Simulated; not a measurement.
**La2Rh3Ge5 (Ibam): from the first guess to the electronic structure**

What volume does La2Rh3Ge5 (Ibam) take, and is it a metal or an insulator at this level? The pressure is brought towards zero step by step, and the electronic structure follows.

Program: an electronic-structure code. Level of theory: DFT PBE, scalar-relativistic, plane waves, PAW. These are calculated values, not measurements.

**The experiment to reproduce.**

From “Magnetic order in Pr2Pd3Ge5 and possible heavy fermion behavior in Pr2Rh3Ge5”, 2008, arxiv:0808.2896, for a powder of La2Rh3Ge5: lattice constant a 10.149 Å; lattice constant c 6.033 Å.

The runs below are set against these values where they give the same quantity.

## Step 1: The structure to begin with

Symmetry: Ibam, No. 72, orthorhombic system. The conventional cell has a = 10.169 Å, b = 12.165 Å, c = 6.097 Å, α = 90.00°, β = 90.00°, γ = 90.00°. La (site symmetry m) is surrounded by 10 Ge at 3.06 to 3.33 Å and 7 Rh at 3.21 to 3.54 Å. Ge (site symmetry 222) has 4 Rh at 2.54 Å as nearest neighbours. Around Ge (site symmetry 2) lie 3 Rh at 2.49 to 2.75 Å and 2 Ge at 2.67 Å. Around Ge (site symmetry m) lie 3 Rh at 2.45 to 2.52 Å and 2 Ge at 2.67 Å. Rh (site symmetry m) has 5 Ge at 2.45 to 2.54 Å as nearest neighbours. Rh (site symmetry 222) has 6 Ge at 2.52 to 2.75 Å as nearest neighbours.

Structure file:

```cif
data_structure
_symmetry_space_group_name_H-M 'P 1'
_symmetry_Int_Tables_number 1
_cell_length_a 8.4936
_cell_length_b 8.4936
_cell_length_c 8.4936
_cell_angle_alpha 106.456
_cell_angle_beta 88.530
_cell_angle_gamma 137.935
_cell_volume 377.11
loop_
_atom_site_label
_atom_site_type_symbol
_atom_site_fract_x
_atom_site_fract_y
_atom_site_fract_z
_atom_site_occupancy
La1 La 0.63208 0.26834 0.90042 1
La2 La 0.36792 0.73166 0.09958 1
La3 La 0.86792 0.76834 0.63626 1
La4 La 0.13208 0.23166 0.36374 1
Ge1 Ge 0.25000 0.25000 0.00000 1
Ge2 Ge 0.75000 0.75000 0.00000 1
Ge3 Ge 0.97567 0.25000 0.72567 1
Ge4 Ge 0.52433 0.25000 0.27433 1
Ge5 Ge 0.02433 0.75000 0.27433 1
Ge6 Ge 0.47567 0.75000 0.72567 1
Ge7 Ge 0.89863 0.34456 0.24319 1
Ge8 Ge 0.39863 0.15544 0.55407 1
Ge9 Ge 0.60137 0.84456 0.44593 1
Ge10 Ge 0.10137 0.65544 0.75681 1
Rh1 Rh 0.36005 0.39158 0.75162 1
Rh2 Rh 0.75000 0.25000 0.50000 1
Rh3 Rh 0.86005 0.10842 0.96847 1
Rh4 Rh 0.13995 0.89158 0.03153 1
Rh5 Rh 0.63995 0.60842 0.24838 1
Rh6 Rh 0.25000 0.75000 0.50000 1
```

## Step 2: Relaxing cell and atoms

input.yaml

```yaml
crystal:
  lattice:
    - [-5.0845645544, 6.0824863655, 3.0483679882]
    - [5.0845645544, -6.0824863655, 3.0483679882]
    - [5.0845645544, 6.0824863655, -3.0483679882]
  atoms:
    - { symbol: La, position: [0.63208196, 0.26833912, 0.90042108] }
    - { symbol: La, position: [0.36791804, 0.73166088, 0.09957892] }
    - { symbol: La, position: [0.86791804, 0.76833912, 0.63625715] }
    - { symbol: La, position: [0.13208197, 0.23166088, 0.36374285] }
    - { symbol: Ge, position: [0.25, 0.25, 0.0] }
    - { symbol: Ge, position: [0.75, 0.75, 0.0] }
    - { symbol: Ge, position: [0.97566638, 0.25, 0.72566638] }
    - { symbol: Ge, position: [0.52433362, 0.25, 0.27433362] }
    - { symbol: Ge, position: [0.02433362, 0.75, 0.27433362] }
    - { symbol: Ge, position: [0.47566638, 0.75, 0.72566638] }
    - { symbol: Ge, position: [0.89863376, 0.3445596, 0.24319337] }
    - { symbol: Ge, position: [0.39863376, 0.1554404, 0.55407416] }
    - { symbol: Ge, position: [0.60136624, 0.8445596, 0.44592584] }
    - { symbol: Ge, position: [0.10136624, 0.6554404, 0.75680663] }
    - { symbol: Rh, position: [0.36004809, 0.39157568, 0.75162377] }
    - { symbol: Rh, position: [0.75, 0.25, 0.5] }
    - { symbol: Rh, position: [0.86004809, 0.10842432, 0.96847241] }
    - { symbol: Rh, position: [0.13995191, 0.89157568, 0.03152759] }
    - { symbol: Rh, position: [0.63995191, 0.60842432, 0.24837623] }
    - { symbol: Rh, position: [0.25, 0.75, 0.5] }
basis:
  ecutwfc: 420
  ecutrho_ratio: 4
kpoints:
  mp_grid: { grid: [8, 8, 8] }
hamiltonian:
  xc: pbe
scf:
  occupations: { method: gaussian, width: 0.05 }
output:
  forces: true
  stress: true
  eigenvalues: true
relax:
  f_tol: 0.01
  max_steps: 60
  cell: { stress_tol: 0.04 }
```

Started as:

```sh
> dft run input.yaml --threads 4 --pin off --max-ram 10240MiB --backend cpu --events-out ev --progress --plain --runs-dir out
```

Standard output:

```text
Warning: RAYON_NUM_THREADS=4 ignored (pool sized by the plan → 4); use --threads N
Engine: dft, x86_64-unknown-linux-gnu
Pseudopotentials: kind: paw
Pseudopotential: La, paw, valence charge 11, recommended cutoff 420 eV (normal), La.paw
Pseudopotential: Ge, paw, valence charge 14, recommended cutoff 420 eV (normal), Ge.paw
Pseudopotential: Rh, paw, valence charge 17, recommended cutoff 420 eV (normal), Rh.paw
Functional definition: PBE
  parameter kappa = 0.804
  parameter beta = 0.06672455060314922
  exchange = pbe_x(kappa = kappa, mu = beta*pi^2/3)
  correlation = pbe_c(beta = beta)
Crystal: 20 atoms, lattice volume = 377.105 Å³
Basis set: ecut = 420 eV, 7371 PW (Γ), exchange–correlation on 120×120×120 points (8 copies of the dense FFT grid, shifted against one another)
Bands: 172, of which v1, the nominal top of the filled ones, is band 143 counted from 1 (142 counted from 0)
Symmetry: 8 space group operations
Space group: Ibam (ITA 72), of the structure as read, at distance tolerance 7.2e-5 Å
k-points: 95 of 512
Non-local potential: La, projectors of the file, l = 0: 3, l = 1: 2, l = 2: 2, l = 3: 3
Non-local potential: Ge, projectors of the file, l = 0: 2, l = 1: 2, l = 2: 3, l = 3: 1
Non-local potential: Rh, projectors of the file, l = 0: 3, l = 1: 2, l = 2: 2, l = 3: 1
PAW form: soft (Blöchl's): semilocal exchange-correlation on the pseudo side does not see the compensation charge
PAW one-centre angular grid: La, 590 points (default); XC on 64 Gauss nodes
PAW one-centre angular grid: Ge, 590 points (default); XC on 64 Gauss nodes
PAW one-centre angular grid: Rh, 590 points (default); XC on 64 Gauss nodes
Initial density: superposition of atomic densities (neutral atoms: chi_scale 0, normalization atom), corrected by the library's trained network
Initial wavefunctions: pseudopotential atomic-orbital guess
Functional: x = pbe(κ = 0.804, μ = 0.2195149727645171), c = pbe(β = 0.06672455060314922)
SCF iter   1: F=—  HF=-106384.266712 eV  |F-HF|=—  |Δ(HF+E_count)|=         —  Δρ=5.67e-3  dr2=8.18e-2  ethr=1.77e-3  ⟨swp⟩=5.6  Hψ=52125  notcnv=0  defer=102
preconditioner: auto → Kerker (q_TF=auto, 2.605 Å⁻¹)  [metal: Δε(μ)=0.000 eV  Ē_g=15.916 eV  σ=0.050 eV  W_gap=0.00  n_scr=106 (ndim 8)  ℏωp=29.0 eV  f_vac=0.000  D(μ)=9.69/eV (n_scr^D=56)]
SCF iter   2: F=—  HF=-106384.265682 eV  |F-HF|=—  |Δ(HF+E_count)|=   1.03e-3  Δρ=2.84e-3  dr2=2.02e-2  ethr=2.86e-5  ⟨swp⟩=2.0  Hψ=30602  notcnv=0  defer=646
SCF iter   3: F=—  HF=-106384.264729 eV  |F-HF|=—  |Δ(HF+E_count)|=   9.54e-4  Δρ=6.38e-4  dr2=2.31e-3  ethr=7.07e-6  ⟨swp⟩=2.0  Hψ=19178  notcnv=0  defer=646
SCF iter   4: F=—  HF=-106384.264542 eV  |F-HF|=—  |Δ(HF+E_count)|=   1.87e-4  Δρ=1.96e-4  dr2=2.07e-4  ethr=8.07e-7  ⟨swp⟩=2.0  Hψ=21350  notcnv=0  defer=646
SCF iter   5: F=—  HF=-106384.264530 eV  |F-HF|=—  |Δ(HF+E_count)|=   1.26e-5  Δρ=1.06e-4  dr2=4.53e-5  ethr=7.25e-8  ⟨swp⟩=2.0  Hψ=27274  notcnv=0  defer=646
SCF iter   6: F=—  HF=-106384.264702 eV  |F-HF|=—  |Δ(HF+E_count)|=   1.72e-4  Δρ=4.89e-5  dr2=1.13e-5  ethr=1.58e-8  ⟨swp⟩=2.0  Hψ=27014  notcnv=0  defer=646
SCF iter   7: F=—  HF=-106384.264701 eV  |F-HF|=—  |Δ(HF+E_count)|=   5.42e-7  Δρ=1.50e-5  dr2=1.35e-6  ethr=3.96e-9  ⟨swp⟩=2.0  Hψ=25251  notcnv=0  defer=646
SCF iter   8: F=—  HF=-106384.264701 eV  |F-HF|=—  |Δ(HF+E_count)|=   1.11e-7  Δρ=6.56e-6  dr2=1.94e-7  ethr=4.73e-10  ⟨swp⟩=2.0  Hψ=25115  notcnv=0  defer=646
SCF iter   9: F=-106384.264701 eV  HF=-106384.264701 eV  |F-HF|=3.81e-8  |Δ(HF+E_count)|=   2.25e-8  Δρ=3.46e-6  dr2=3.06e-8  ethr=3.50e-11  ⟨swp⟩=10.2  Hψ=74243  notcnv=0
SCF 1 converged in 9 iterations: F = -106384.264701 eV  dr2 = 3.06e-8
relax step   1: F+E_penalty+E_count = -106384.26470129 eV  Δ(F+E_penalty+E_count) = +0.000e0 eV  max|allowed force component| = 1.500e-1 eV/Å  Δτ_max = 0.0000 Å  P = +2.091 GPa  Ω = 377.105 Å³  (9 SCF iters, dr2 threshold 1.00e-7 eV, accepted)
[... 14 lines left out ...]
relax step   2: F+E_penalty+E_count = -106384.29740609 eV  Δ(F+E_penalty+E_count) = -3.270e-2 eV  max|allowed force component| = 2.721e-2 eV/Å  Δτ_max = 0.0128 Å  P = -1.013 GPa  Ω = 386.847 Å³  energy of the carried Pulay correction = -2.774e-3 eV  (7 SCF iters, dr2 threshold 2.00e-6 eV, accepted)
[... 11 lines left out ...]
relax step   3: F+E_penalty+E_count = -106384.31008156 eV  Δ(F+E_penalty+E_count) = -1.268e-2 eV  max|allowed force component| = 1.910e-2 eV/Å  Δτ_max = 0.0065 Å  P = -0.041 GPa  Ω = 383.551 Å³  energy of the carried Pulay correction = -1.843e-3 eV  (6 SCF iters, dr2 threshold 2.00e-6 eV, accepted)
[... 11 lines left out ...]
relax step   4: F+E_penalty+E_count = -106384.31033851 eV  Δ(F+E_penalty+E_count) = -2.570e-4 eV  max|allowed force component| = 1.160e-2 eV/Å  Δτ_max = 0.0023 Å  P = +0.011 GPa  Ω = 383.350 Å³  energy of the carried Pulay correction = -1.786e-3 eV  (7 SCF iters, dr2 threshold 2.28e-8 eV, accepted)
[... 11 lines left out ...]
relax step   5: F+E_penalty+E_count = -106384.31038434 eV  Δ(F+E_penalty+E_count) = -4.583e-5 eV  max|allowed force component| = 5.343e-3 eV/Å  Δτ_max = 0.0029 Å  P = -0.007 GPa  Ω = 383.363 Å³  energy of the carried Pulay correction = -1.790e-3 eV  (7 SCF iters, dr2 threshold 8.41e-9 eV, accepted)
[... 11 lines left out ...]
relax step   6: F+E_penalty+E_count = -106384.31211119 eV  Δ(F+E_penalty+E_count) = -1.727e-3 eV  max|allowed force component| = 5.323e-3 eV/Å  Δτ_max = 0.0000 Å  P = -0.008 GPa  Ω = 383.363 Å³  stress off target by 2.46e-2 GPa  SCF on the basis re-selected at this cell (its energy is not comparable with the rows above)  (7 SCF iters)
basis re-selected at this cell: Δ(F+E_penalty+E_count) = -1.727e-3 eV, ΔP = -0.001 GPa vs the last step (what re-selecting the basis moved, of the pressure what is left beyond the Pulay correction that the steps carried, after the strain that the cell walked since its last selection, with what the two solves' SCF thresholds leave and, on support functions, any second-order correction that the steps lacked; it is no measure of the basis error at this ecutwfc). This SCF's stress stands 2.46e-2 GPa from its target on what of the cell is left free (relax.cell.stress_tol is 4.00e-2 GPa) and its largest allowed force component is 5.32e-3 eV/Å (relax.f_tol is 1.00e-2 eV/Å): within both
SCF converged after 7 iterations
Free energy (F): -106384.312111 eV
Harris-Foulkes:  -106384.312111 eV  (|F-HF|=1.46e-11)
Internal energy: -106384.300495 eV  (E = F + TS)
E sigma→0 (E₀):  -106384.306303 eV
Entropy (-TS):   -0.011616 eV (-0.581 meV/atom)
Fermi energy:    14.445256 eV
--- Per-component energies (eV) ---
  E_band       = -1945.539816
  E_kinetic    = 5340.242303
  E_local      = -37263.596975  (includes V_loc(G=0)·N_el)
  E_nonlocal   = 6698.034477
  E_hartree    = 15609.000316
  E_xc         = -2654.221294
  E_vxc        = -2921.327567  (∫ρ·V_xc dr)
  E_paw        = -63390.860947  (= ΣΔE_a)
  E_vpaw       = -5016.901795  (= ΣTr[D̂ρ^β])
  E_aug_tail   = 0.008394  (compensation charges beyond the density's cutoff)
  E_ewald      = -30722.906769
  E_smearing   = -0.011616  (= −TS)
  E_closure    = 0.000000  (closes the sum)
  Σ components = -106384.312111   (vs F -106384.312111, Δ=0.00e0)
--- Forces (eV/Å), atoms counted from 1 ---
  atom   1  La    -0.00208313     0.00158281    -0.00000000
  atom   2  La     0.00208313    -0.00158281    -0.00000000
  atom   3  La    -0.00208313    -0.00158281    -0.00000000
  atom   4  La     0.00208313     0.00158281    -0.00000000
  atom   5  Ge    -0.00000000     0.00000000     0.00000000
  atom   6  Ge     0.00000000     0.00000000     0.00000000
  atom   7  Ge     0.00000000     0.00459874     0.00000000
  atom   8  Ge     0.00000000    -0.00459874    -0.00000000
  atom   9  Ge     0.00000000    -0.00459874     0.00000000
  atom  10  Ge     0.00000000     0.00459874     0.00000000
  atom  11  Ge    -0.00156477     0.00065509    -0.00000000
  atom  12  Ge     0.00156477     0.00065509     0.00000000
  atom  13  Ge    -0.00156477    -0.00065509     0.00000000
  atom  14  Ge     0.00156477    -0.00065509    -0.00000000
  atom  15  Rh     0.00532331    -0.00131830     0.00000000
  atom  16  Rh     0.00000000     0.00000000     0.00000000
  atom  17  Rh    -0.00532331    -0.00131830     0.00000000
  atom  18  Rh     0.00532331     0.00131830     0.00000000
  atom  19  Rh    -0.00532331     0.00131830     0.00000000
  atom  20  Rh    -0.00000000     0.00000000     0.00000000
  max |Σ_I F_I| component: 2.82e-18 eV/Å
--- Stress (GPa, compression-positive) ---
       -0.024592       0.000000       0.000000
        0.000000       0.017372       0.000000
        0.000000       0.000000      -0.018179
  P = ⅓ Tr σ = -0.0085 GPa (-0.085 kbar)
--- Band table (eV; the first three rows and the last of 95) ---
  k-point 0: bands = ["-63.8817", "-63.8747", "-63.7697", "-63.7696", "-63.7694", "-63.7693", "-31.8709", "-31.8058", "-31.7957", "-31.7812", "-31.7706", "-31.7657", "-31.7621", "-31.7612", "-31.7606", "-31.7604", "-31.6910", "-31.6905", "-31.6849", "-31.6848", "-31.6545", "-31.6529", "-31.6516", "-31.6507", "-17.9107", "-17.8997", "-17.8913", "-17.8831", "-10.0522", "-10.0504", "-10.0391", "-10.0377", "-10.0368", "-10.0363", "-10.0081", "-10.0063", "-10.0012", "-9.9998", "-9.9604", "-9.9575", "-9.9555", "-9.9526", "-9.9499", "-9.9495", "-9.9463", "-9.9427", "-9.9314", "-9.9311", "-9.9253", "-9.9242", "-9.9102", "-9.9102", "-9.8837", "-9.8815", "-9.8778", "-9.8744", "-9.8744", "-9.8697", "-9.8659", "-9.8655", "-9.8624", "-9.8600", "-9.8598", "-9.8593", "-9.8465", "-9.8438", "-9.8378", "-9.8350", "-9.8342", "-9.8201", "-9.8082", "-9.7946", "-9.7808", "-9.7641", "-9.7623", "-9.7572", "-9.7502", "-9.7468", "-1.8658", "-1.8357", "-1.8143", "-1.8121", "-1.7888", "-1.7684", "-1.7409", "-1.7182", "-1.7139", "-1.6762", "-1.5997", "-1.5717", "3.1037", "3.9795", "5.0118", "5.6217", "5.7019", "6.2335", "6.5575", "6.8196", "6.9143", "6.9418", "9.5901", "9.6237", "9.8143", "9.9444", "9.9747", "10.3881", "10.4980", "10.5556", "10.6410", "10.6450", "10.6688", "10.7381", "10.8726", "10.9392", "11.3356", "11.4300", "11.5881", "11.5935", "11.7309", "11.7895", "11.7895", "11.8349", "11.8650", "12.1084", "12.1198", "12.3387", "12.4155", "12.6091", "12.6431", "12.6850", "12.7071", "12.7641", "12.7659", "12.8283", "12.9892", "13.0995", "13.2030", "13.5308", "13.9158", "14.1858", "14.1930", "14.2059", "14.2738", "14.7796", "14.9622", "15.1035", "15.1164", "15.1527", "15.8066", "16.0790", "16.2647", "16.3095", "16.3252", "16.3818", "16.4153", "16.5736", "16.5824", "16.6420", "16.6697", "16.7207", "16.7603", "16.7654", "16.7659", "16.7758", "16.7945", "16.8048", "16.8082", "16.8352", "16.8358", "16.8418", "16.8581", "16.8964"]
[... 3 lines left out ...]
--- Relaxed structure (5 steps of the walk, 5 accepted, 1 SCFs on fresh bases) ---
  F+E_penalty+E_count = -106384.31211119 eV   max|allowed force component| = 5.323e-3 eV/Å   (the final SCF, on the basis selected at the relaxed cell)
  cell:  # Å, volume = 383.3628 Å³
    - [-5.125215302022245, 6.123339161620497, 3.0538630988213864]
    - [5.125215302022245, -6.123339161620497, 3.0538630988213864]
    - [5.125215302022245, 6.123339161620497, -3.0538630988213864]
  atoms:
    - { symbol: La, position: [0.6325269496568978, 0.2680102315169886, 0.9005371811738865] }
    - { symbol: La, position: [0.3674730503431021, 0.7319897684830112, 0.09946281882611352] }
    - { symbol: La, position: [0.8674730503431023, 0.7680102315169888, 0.6354832818600908] }
    - { symbol: La, position: [0.13252694965689776, 0.2319897684830114, 0.36451671813990916] }
    - { symbol: Ge, position: [0.24999999999999994, 0.25, -1.4620707334049063e-17] }
    - { symbol: Ge, position: [0.75, 0.75, 1.6740661358130365e-19] }
    - { symbol: Ge, position: [0.9753257077363928, 0.25000000000000006, 0.7253257077363928] }
    - { symbol: Ge, position: [0.5246742922636072, 0.25, 0.2746742922636072] }
    - { symbol: Ge, position: [0.024674292263607178, 0.75, 0.2746742922636072] }
    - { symbol: Ge, position: [0.4753257077363928, 0.75, 0.7253257077363928] }
    - { symbol: Ge, position: [0.8995513037633867, 0.34308957663784484, 0.24264088040123166] }
    - { symbol: Ge, position: [0.3995513037633867, 0.1569104233621551, 0.5564617271255419] }
    - { symbol: Ge, position: [0.6004486962366131, 0.8430895766378449, 0.4435382728744581] }
    - { symbol: Ge, position: [0.10044869623661311, 0.6569104233621552, 0.7573591195987683] }
    - { symbol: Rh, position: [0.36022811682037, 0.3915996853481894, 0.7518278021685595] }
    - { symbol: Rh, position: [0.7500000000000001, 0.25, 0.5000000000000001] }
    - { symbol: Rh, position: [0.8602281168203701, 0.10840031465181055, 0.9686284314721807] }
    - { symbol: Rh, position: [0.1397718831796299, 0.8915996853481893, 0.031371568527819305] }
    - { symbol: Rh, position: [0.63977188317963, 0.6084003146518105, 0.2481721978314406] }
    - { symbol: Rh, position: [0.24999999999999997, 0.75, 0.49999999999999994] }
```

It took 9.7 min on 4 threads of Intel Xeon Platinum 8488C (Sapphire Rapids), shared host; peak memory 4.7 GiB.

Relaxation path:

```tsv
step	energy from step 1 (meV/atom)	largest force component (eV/Å)	pressure (GPa)	volume (Å³/atom)
1	0.0	0.150	2.09	18.855
2	-1.6	0.027	-1.01	19.342
3	-2.3	0.019	-0.04	19.178
4	-2.3	0.012	0.01	19.167
5	-2.3	0.005	-0.01	19.168
6	-2.4	0.005	-0.01	19.168
```

Step 1 is the start. Step 6 repeats the geometry before it on a plane-wave basis chosen anew for the final cell, which shifts the energy by -0.1 meV/atom.

Result: volume 19.168 Å³/atom, pressure -0.01 GPa, no gap.

## Step 3: The cell, before and after

The cell before and after:

| cell as typed | before | after | change |
| --- | --- | --- | --- |
| a (Å) | 8.494 | 8.549 | +0.7 % |
| b (Å) | 8.494 | 8.549 | +0.7 % |
| c (Å) | 8.494 | 8.549 | +0.7 % |
| α (°) | 106.46 | 106.33 | -0.12° |
| β (°) | 88.53 | 88.51 | -0.02° |
| γ (°) | 137.93 | 138.14 | +0.21° |
| volume (Å³/atom) | 18.855 | 19.168 | +1.7 % |
| shortest distance (Å) | 2.447 | 2.453 | +0.3 % |
| space group | Ibam | Ibam | same |

(Continued in part 2 of 2.)
